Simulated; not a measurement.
**BGaGeH6O: a short trajectory**

What does BGaGeH6O do in its first 25 fs with a Nosé-Hoover thermostat, with the temperature set to 1000 K?

Method: r2SCAN/def2-SVP; program: unnamed code, Gaussian basis.

## (1) The geometry

The geometry comes from an earlier relaxation with PBE0-D4 in a triple-zeta def2 set; it is a stationary point, not always the lowest conformer.

10 atoms, charge 0, spin multiplicity 1.

Atoms are counted from 1 here; the program's logs count them from 0.

Bond lengths: O1–B2 1.354 Å, O1–H5 0.962 Å, B2–Ga3 2.099 Å, B2–H6 1.209 Å, Ga3–Ge4 2.457 Å, Ga3–H7 1.579 Å, Ge4–H8 1.542 Å, Ge4–H9 1.544 Å, Ge4–H10 1.544 Å. Angles: B2–O1–H5 113.8°, O1–B2–Ga3 119.0°, O1–B2–H6 118.6°, Ga3–B2–H6 122.3°, B2–Ga3–Ge4 122.8°, B2–Ga3–H7 123.3°, Ge4–Ga3–H7 113.9°, Ga3–Ge4–H8 114.2°, Ga3–Ge4–H9 111.0°, Ga3–Ge4–H10 111.5°, H8–Ge4–H9 106.7°, H8–Ge4–H10 106.7°, H9–Ge4–H10 106.3°.

## (2) Dynamics

Input file in.yaml:

```yaml
crystal:
  periodic: [false, false, false]
  atoms:
    - {symbol: O, position_ang: [-1.408323, 2.301640, -0.154979]}
    - {symbol: B, position_ang: [-0.187239, 1.818398, -0.482934]}
    - {symbol: Ga, position_ang: [0.630747, 0.257342, 0.657600]}
    - {symbol: Ge, position_ang: [0.238945, -2.113397, 0.145088]}
    - {symbol: H, position_ang: [-1.719055, 3.001248, -0.737916]}
    - {symbol: H, position_ang: [0.381892, 2.285306, -1.441687]}
    - {symbol: H, position_ang: [1.593754, 0.495110, 1.886337]}
    - {symbol: H, position_ang: [-0.659537, -2.352927, -1.085445]}
    - {symbol: H, position_ang: [-0.435061, -2.832270, 1.333436]}
    - {symbol: H, position_ang: [1.563866, -2.860439, -0.119501]}
basis:
  gaussian: {orbitals: def2-SVP}
hamiltonian: {xc: {name: r2SCAN}}
md: {timestep: 0.5 fs, n_steps: 50, ensemble: nvt_nose_hoover, temperature: 1000, initial_velocities: maxwell_boltzmann, seed: 841}
```

Started as:

```sh
dft run in.yaml --threads 4 --pin off --events-out ev --progress --plain --max-ram 10444MiB
```

The log of the run:

```text
Functional definition: r2SCAN
  name "r2SCAN"
  cite "Furness, Kaplan, Ning, Perdew & Sun, J. Phys. Chem. Lett. 11, 8208 (2020) doi:10.1021/acs.jpclett.0c02405"
  cite "Furness, Kaplan, Ning, Perdew & Sun, J. Phys. Chem. Lett. 11, 9248 (2020) doi:10.1021/acs.jpclett.0c03077"
  parent r2scan
  parameter k0 = 0.174
  parameter k1 = 0.065
  parameter a1 = 4.9479
  exchange = r2scan_x(k0 = k0, k1 = k1, a1 = a1)
  correlation = r2scan_c
1351 factors; their error is unknown
mean field evaluation 1: about -111695.5387 eV, gradient 5.1e1 eV
mean field evaluation 2: about -111685.4137 eV, gradient 9.0e1 eV
mean field evaluation 4: about -111700.0092 eV, gradient 4.6e0 eV
mean field evaluation 8: about -111700.0444 eV, gradient 8.0e-2 eV
mean field evaluation 16: about -111699.9798 eV, gradient 2.1e-5 eV
mean field -111699.97980436 eV, -4104.8985448446 hartree, gradient 2.1e-5 eV, S^2 0.000000; 0 other end points of the search recorded, 0 dependent functions left out
the calculation of the forces begins
reference -111699.97981754 eV, -4104.8985453290 hartree; 41, 41 occupied and 81, 81 virtual orbitals, 1351 factors
md step     0: t =     0.00 fs  T =  1000.0 K  F+E_penalty+E_count = -111699.97980436 eV  E_kin = 1.034080 eV  conserved = -111698.94572437 eV  (27 SCF iters)
these checks for a lower state are left out or cut short: starts, cluster_reference, orbital_swaps, neighbouring_geometries, increment
1351 factors; their error is unknown
mean field -111699.95934756 eV, -4104.8977930710 hartree, gradient 8.4e-6 eV, S^2 0.000000; 0 other end points of the search recorded, 0 dependent functions left out
the calculation of the forces begins
reference -111699.95936079 eV, -4104.8977935571 hartree; 41, 41 occupied and 81, 81 virtual orbitals, 1351 factors
md step     1: t =     0.50 fs  T =   980.6 K  F+E_penalty+E_count = -111699.95934756 eV  E_kin = 1.014031 eV  conserved = -111698.94531670 eV  (29 SCF iters)
these checks for a lower state are left out or cut short: starts, cluster_reference, orbital_swaps, neighbouring_geometries, increment
1351 factors; their error is unknown
mean field -111699.89161967 eV, -4104.8953041170 hartree, gradient 1.7e-5 eV, S^2 0.000000; 0 other end points of the search recorded, 0 dependent functions left out
the calculation of the forces begins
reference -111699.89163294 eV, -4104.8953046045 hartree; 41, 41 occupied and 81, 81 virtual orbitals, 1351 factors
md step     2: t =     1.00 fs  T =   916.0 K  F+E_penalty+E_count = -111699.89161967 eV  E_kin = 0.947266 eV  conserved = -111698.94435483 eV  (29 SCF iters)
[... from here on, the SCF cycles and remarks between the steps are left out ...]
md step     3: t =     1.50 fs  T =   820.2 K  F+E_penalty+E_count = -111699.79131445 eV  E_kin = 0.848170 eV  conserved = -111698.94315138 eV  (29 SCF iters)
md step     4: t =     2.00 fs  T =   711.2 K  F+E_penalty+E_count = -111699.67735901 eV  E_kin = 0.735431 eV  conserved = -111698.94194601 eV  (29 SCF iters)
md step     5: t =     2.50 fs  T =   607.3 K  F+E_penalty+E_count = -111699.56889637 eV  E_kin = 0.628009 eV  conserved = -111698.94092513 eV  (29 SCF iters)
md step     6: t =     3.00 fs  T =   524.1 K  F+E_penalty+E_count = -111699.48211958 eV  E_kin = 0.541931 eV  conserved = -111698.94025505 eV  (29 SCF iters)
md step     7: t =     3.50 fs  T =   471.5 K  F+E_penalty+E_count = -111699.42755777 eV  E_kin = 0.487586 eV  conserved = -111698.94007452 eV  (30 SCF iters)
md step     8: t =     4.00 fs  T =   452.3 K  F+E_penalty+E_count = -111699.40801272 eV  E_kin = 0.467741 eV  conserved = -111698.94042178 eV  (30 SCF iters)
md step     9: t =     4.50 fs  T =   461.5 K  F+E_penalty+E_count = -111699.41817645 eV  E_kin = 0.477233 eV  conserved = -111698.94115340 eV  (29 SCF iters)
md step    10: t =     5.00 fs  T =   488.7 K  F+E_penalty+E_count = -111699.44703330 eV  E_kin = 0.505389 eV  conserved = -111698.94192892 eV  (29 SCF iters)
md step    11: t =     5.50 fs  T =   523.3 K  F+E_penalty+E_count = -111699.48310062 eV  E_kin = 0.541135 eV  conserved = -111698.94234381 eV  (29 SCF iters)
md step    12: t =     6.00 fs  T =   559.6 K  F+E_penalty+E_count = -111699.52036191 eV  E_kin = 0.578636 eV  conserved = -111698.94221788 eV  (29 SCF iters)
md step    13: t =     6.50 fs  T =   598.9 K  F+E_penalty+E_count = -111699.56057774 eV  E_kin = 0.619348 eV  conserved = -111698.94185531 eV  (29 SCF iters)
md step    14: t =     7.00 fs  T =   645.4 K  F+E_penalty+E_count = -111699.60854139 eV  E_kin = 0.667437 eV  conserved = -111698.94188751 eV  (28 SCF iters)
md step    15: t =     7.50 fs  T =   697.5 K  F+E_penalty+E_count = -111699.66296367 eV  E_kin = 0.721279 eV  conserved = -111698.94265009 eV  (29 SCF iters)
md step    16: t =     8.00 fs  T =   743.8 K  F+E_penalty+E_count = -111699.71177344 eV  E_kin = 0.769145 eV  conserved = -111698.94380052 eV  (29 SCF iters)
md step    17: t =     8.50 fs  T =   767.7 K  F+E_penalty+E_count = -111699.73710875 eV  E_kin = 0.793824 eV  conserved = -111698.94468403 eV  (29 SCF iters)
md step    18: t =     9.00 fs  T =   756.0 K  F+E_penalty+E_count = -111699.72505519 eV  E_kin = 0.781793 eV  conserved = -111698.94489927 eV  (28 SCF iters)
md step    19: t =     9.50 fs  T =   705.4 K  F+E_penalty+E_count = -111699.67199088 eV  E_kin = 0.729421 eV  conserved = -111698.94444470 eV  (29 SCF iters)
md step    20: t =    10.00 fs  T =   622.4 K  F+E_penalty+E_count = -111699.58502151 eV  E_kin = 0.643605 eV  conserved = -111698.94351734 eV  (29 SCF iters)
md step    21: t =    10.50 fs  T =   521.3 K  F+E_penalty+E_count = -111699.47907440 eV  E_kin = 0.539048 eV  conserved = -111698.94233365 eV  (30 SCF iters)
md step    22: t =    11.00 fs  T =   420.4 K  F+E_penalty+E_count = -111699.37332354 eV  E_kin = 0.434710 eV  conserved = -111698.94110246 eV  (30 SCF iters)
md step    23: t =    11.50 fs  T =   338.6 K  F+E_penalty+E_count = -111699.28758388 eV  E_kin = 0.350161 eV  conserved = -111698.94006979 eV  (30 SCF iters)
md step    24: t =    12.00 fs  T =   291.6 K  F+E_penalty+E_count = -111699.23827102 eV  E_kin = 0.301549 eV  conserved = -111698.93951033 eV  (30 SCF iters)
md step    25: t =    12.50 fs  T =   287.6 K  F+E_penalty+E_count = -111699.23413328 eV  E_kin = 0.297423 eV  conserved = -111698.93963936 eV  (30 SCF iters)
md step    26: t =    13.00 fs  T =   324.7 K  F+E_penalty+E_count = -111699.27314307 eV  E_kin = 0.335766 eV  conserved = -111698.94046692 eV  (30 SCF iters)
md step    27: t =    13.50 fs  T =   390.9 K  F+E_penalty+E_count = -111699.34259884 eV  E_kin = 0.404182 eV  conserved = -111698.94170640 eV  (30 SCF iters)
md step    28: t =    14.00 fs  T =   468.4 K  F+E_penalty+E_count = -111699.42366281 eV  E_kin = 0.484370 eV  conserved = -111698.94283721 eV  (30 SCF iters)
md step    29: t =    14.50 fs  T =   541.3 K  F+E_penalty+E_count = -111699.49925497 eV  E_kin = 0.559751 eV  conserved = -111698.94336009 eV  (30 SCF iters)
md step    30: t =    15.00 fs  T =   601.8 K  F+E_penalty+E_count = -111699.56130328 eV  E_kin = 0.622348 eV  conserved = -111698.94317890 eV  (29 SCF iters)
md step    31: t =    15.50 fs  T =   651.5 K  F+E_penalty+E_count = -111699.61184286 eV  E_kin = 0.673705 eV  conserved = -111698.94277768 eV  (29 SCF iters)
md step    32: t =    16.00 fs  T =   694.5 K  F+E_penalty+E_count = -111699.65584364 eV  E_kin = 0.718125 eV  conserved = -111698.94281858 eV  (28 SCF iters)
md step    33: t =    16.50 fs  T =   729.1 K  F+E_penalty+E_count = -111699.69177996 eV  E_kin = 0.753932 eV  conserved = -111698.94344505 eV  (28 SCF iters)
md step    34: t =    17.00 fs  T =   746.2 K  F+E_penalty+E_count = -111699.70962231 eV  E_kin = 0.771582 eV  conserved = -111698.94416443 eV  (28 SCF iters)
md step    35: t =    17.50 fs  T =   735.1 K  F+E_penalty+E_count = -111699.69793493 eV  E_kin = 0.760172 eV  conserved = -111698.94442528 eV  (29 SCF iters)
md step    36: t =    18.00 fs  T =   691.7 K  F+E_penalty+E_count = -111699.65216525 eV  E_kin = 0.715282 eV  conserved = -111698.94407515 eV  (29 SCF iters)
md step    37: t =    18.50 fs  T =   620.6 K  F+E_penalty+E_count = -111699.57733408 eV  E_kin = 0.641718 eV  conserved = -111698.94330531 eV  (29 SCF iters)
md step    38: t =    19.00 fs  T =   533.1 K  F+E_penalty+E_count = -111699.48546461 eV  E_kin = 0.551222 eV  conserved = -111698.94238113 eV  (29 SCF iters)
md step    39: t =    19.50 fs  T =   443.4 K  F+E_penalty+E_count = -111699.39150683 eV  E_kin = 0.458553 eV  conserved = -111698.94148521 eV  (29 SCF iters)
md step    40: t =    20.00 fs  T =   365.9 K  F+E_penalty+E_count = -111699.31019143 eV  E_kin = 0.378331 eV  conserved = -111698.94072887 eV  (29 SCF iters)
md step    41: t =    20.50 fs  T =   312.3 K  F+E_penalty+E_count = -111699.25395113 eV  E_kin = 0.322900 eV  conserved = -111698.94021315 eV  (29 SCF iters)
md step    42: t =    21.00 fs  T =   290.6 K  F+E_penalty+E_count = -111699.23115151 eV  E_kin = 0.300529 eV  conserved = -111698.94005696 eV  (30 SCF iters)
md step    43: t =    21.50 fs  T =   303.3 K  F+E_penalty+E_count = -111699.24425810 eV  E_kin = 0.313614 eV  conserved = -111698.94035741 eV  (30 SCF iters)
md step    44: t =    22.00 fs  T =   345.7 K  F+E_penalty+E_count = -111699.28855063 eV  E_kin = 0.357493 eV  conserved = -111698.94108851 eV  (29 SCF iters)
md step    45: t =    22.50 fs  T =   407.3 K  F+E_penalty+E_count = -111699.35283037 eV  E_kin = 0.421232 eV  conserved = -111698.94201046 eV  (29 SCF iters)
md step    46: t =    23.00 fs  T =   475.2 K  F+E_penalty+E_count = -111699.42323618 eV  E_kin = 0.491377 eV  conserved = -111698.94273212 eV  (29 SCF iters)
md step    47: t =    23.50 fs  T =   539.1 K  F+E_penalty+E_count = -111699.48905605 eV  E_kin = 0.557494 eV  conserved = -111698.94297983 eV  (29 SCF iters)
md step    48: t =    24.00 fs  T =   595.2 K  F+E_penalty+E_count = -111699.54642150 eV  E_kin = 0.615529 eV  conserved = -111698.94293241 eV  (29 SCF iters)
md step    49: t =    24.50 fs  T =   643.1 K  F+E_penalty+E_count = -111699.59546437 eV  E_kin = 0.665062 eV  conserved = -111698.94313514 eV  (28 SCF iters)
these checks for a lower state are left out or cut short: starts, cluster_reference, orbital_swaps, neighbouring_geometries, increment
1351 factors; their error is unknown
mean field -111699.63253733 eV, -4104.8857830166 hartree, gradient 6.8e-6 eV, S^2 0.000000; 0 other end points of the search recorded, 0 dependent functions left out
the calculation of the forces begins
reference -111699.63255014 eV, -4104.8857834875 hartree; 41, 41 occupied and 81, 81 virtual orbitals, 1351 factors
1351 factors; their error is unknown
mean field evaluation 416: about -111699.6974 eV, gradient 9.1e-2 eV
mean field -111699.63253733 eV, -4104.8857830166 hartree, gradient 6.8e-6 eV, S^2 0.000000; 1 other end points of the search recorded, 0 dependent functions left out
the calculation of the forces begins
reference -111699.63255014 eV, -4104.8857834875 hartree; 41, 41 occupied and 81, 81 virtual orbitals, 1351 factors
md step    50: t =    25.00 fs  T =   679.0 K  F+E_penalty+E_count = -111699.63253733 eV  E_kin = 0.702143 eV  conserved = -111698.94388106 eV  (29 SCF iters)
Total energy: -111699.63255014 eV, -4104.8857834875 hartree
Atom 0 at    -1.469304     2.450651    -0.226626 Å, force    -0.107155    -1.596699     2.502101 eV/Å
Atom 1 at    -0.305591     1.788715    -0.351369 Å, force     0.096500    -0.439899    -0.437354 eV/Å
Atom 2 at     0.636254     0.163951     0.645599 Å, force    -0.190522     1.806984    -0.327072 eV/Å
Atom 3 at     0.262898    -2.050083     0.158003 Å, force    -0.658394    -1.617096    -0.397999 eV/Å
Atom 4 at    -1.566063     3.062964    -0.912018 Å, force    -0.423243     1.656230    -1.780891 eV/Å
Atom 5 at     0.253985     2.106967    -1.384165 Å, force     0.692183    -0.152307    -0.118898 eV/Å
Atom 6 at     1.913476     0.403065     1.469805 Å, force     0.374755     0.145047     0.415247 eV/Å
Atom 7 at    -0.476526    -2.382910    -1.162082 Å, force    -0.028783     0.146802     0.098455 eV/Å
Atom 8 at    -0.690122    -2.549291     1.279340 Å, force     0.012367    -0.007925    -0.053938 eV/Å
Atom 9 at     1.421363    -3.053750     0.170149 Å, force     0.232291     0.058863     0.100351 eV/Å
Dipole moment:    -0.121581     0.441652    -0.203607 e Å
```

Wall time 43 s (4 threads of AMD EPYC 9B45, shared host).

## (3) The trajectory

One row in 4; energies are counted from the first frame:

| time (fs) | T (K) | potential (meV) | conserved (meV) | Ga3–H7 (Å) |
| --- | --- | --- | --- | --- |
| 0.0 | 1000 | 0.0 | 0.00 | 1.579 |
| 2.0 | 711 | 302.4 | 3.78 | 1.468 |
| 4.0 | 452 | 571.8 | 5.30 | 1.428 |
| 6.0 | 560 | 459.4 | 3.51 | 1.491 |
| 8.0 | 744 | 268.0 | 1.92 | 1.609 |
| 10.0 | 622 | 394.8 | 2.21 | 1.718 |
| 12.0 | 292 | 741.5 | 6.21 | 1.776 |
| 14.0 | 468 | 556.1 | 2.89 | 1.770 |
| 16.0 | 694 | 324.0 | 2.91 | 1.700 |
| 18.0 | 692 | 327.6 | 1.65 | 1.584 |
| 20.0 | 366 | 669.6 | 5.00 | 1.468 |
| 22.0 | 346 | 691.3 | 4.64 | 1.422 |
| 24.0 | 595 | 433.4 | 2.79 | 1.482 |

Positions (Å) and forces (eV/Å) at 25.0 fs:

```xyz
10

O    -1.469    2.451   -0.227   -0.107   -1.597    2.502
B    -0.306    1.789   -0.351    0.097   -0.440   -0.437
Ga    0.636    0.164    0.646   -0.191    1.807   -0.327
Ge    0.263   -2.050    0.158   -0.658   -1.617   -0.398
H    -1.566    3.063   -0.912   -0.423    1.656   -1.781
H     0.254    2.107   -1.384    0.692   -0.152   -0.119
H     1.913    0.403    1.470    0.375    0.145    0.415
H    -0.477   -2.383   -1.162   -0.029    0.147    0.098
H    -0.690   -2.549    1.279    0.012   -0.008   -0.054
H     1.421   -3.054    0.170    0.232    0.059    0.100
```

## (4) What came out

```
                              quantity                          value
                                length             50 steps of 0.5 fs
     temperature, first and last frame                    1000, 679 K
              temperature, second half  mean 516 K, from 288 to 746 K
                swing of the potential                        749 meV
largest change of the conserved energy                       6.21 meV
                       range of Ga3–H7               1.422 to 1.782 Å
```

From 1000 K at the start the temperature swings between 288 and 1000 K: with 10 atoms it has no steady value yet; starting near a minimum, about half of the kinetic energy flows into the potential. The conserved energy moves by 6.21 meV, 0.8 % of the potential's swing, so the step is short enough for this stretch. Ga3–H7 swings most, by 0.36 Å; no bond breaks. A run of 25 fs gives no averages.
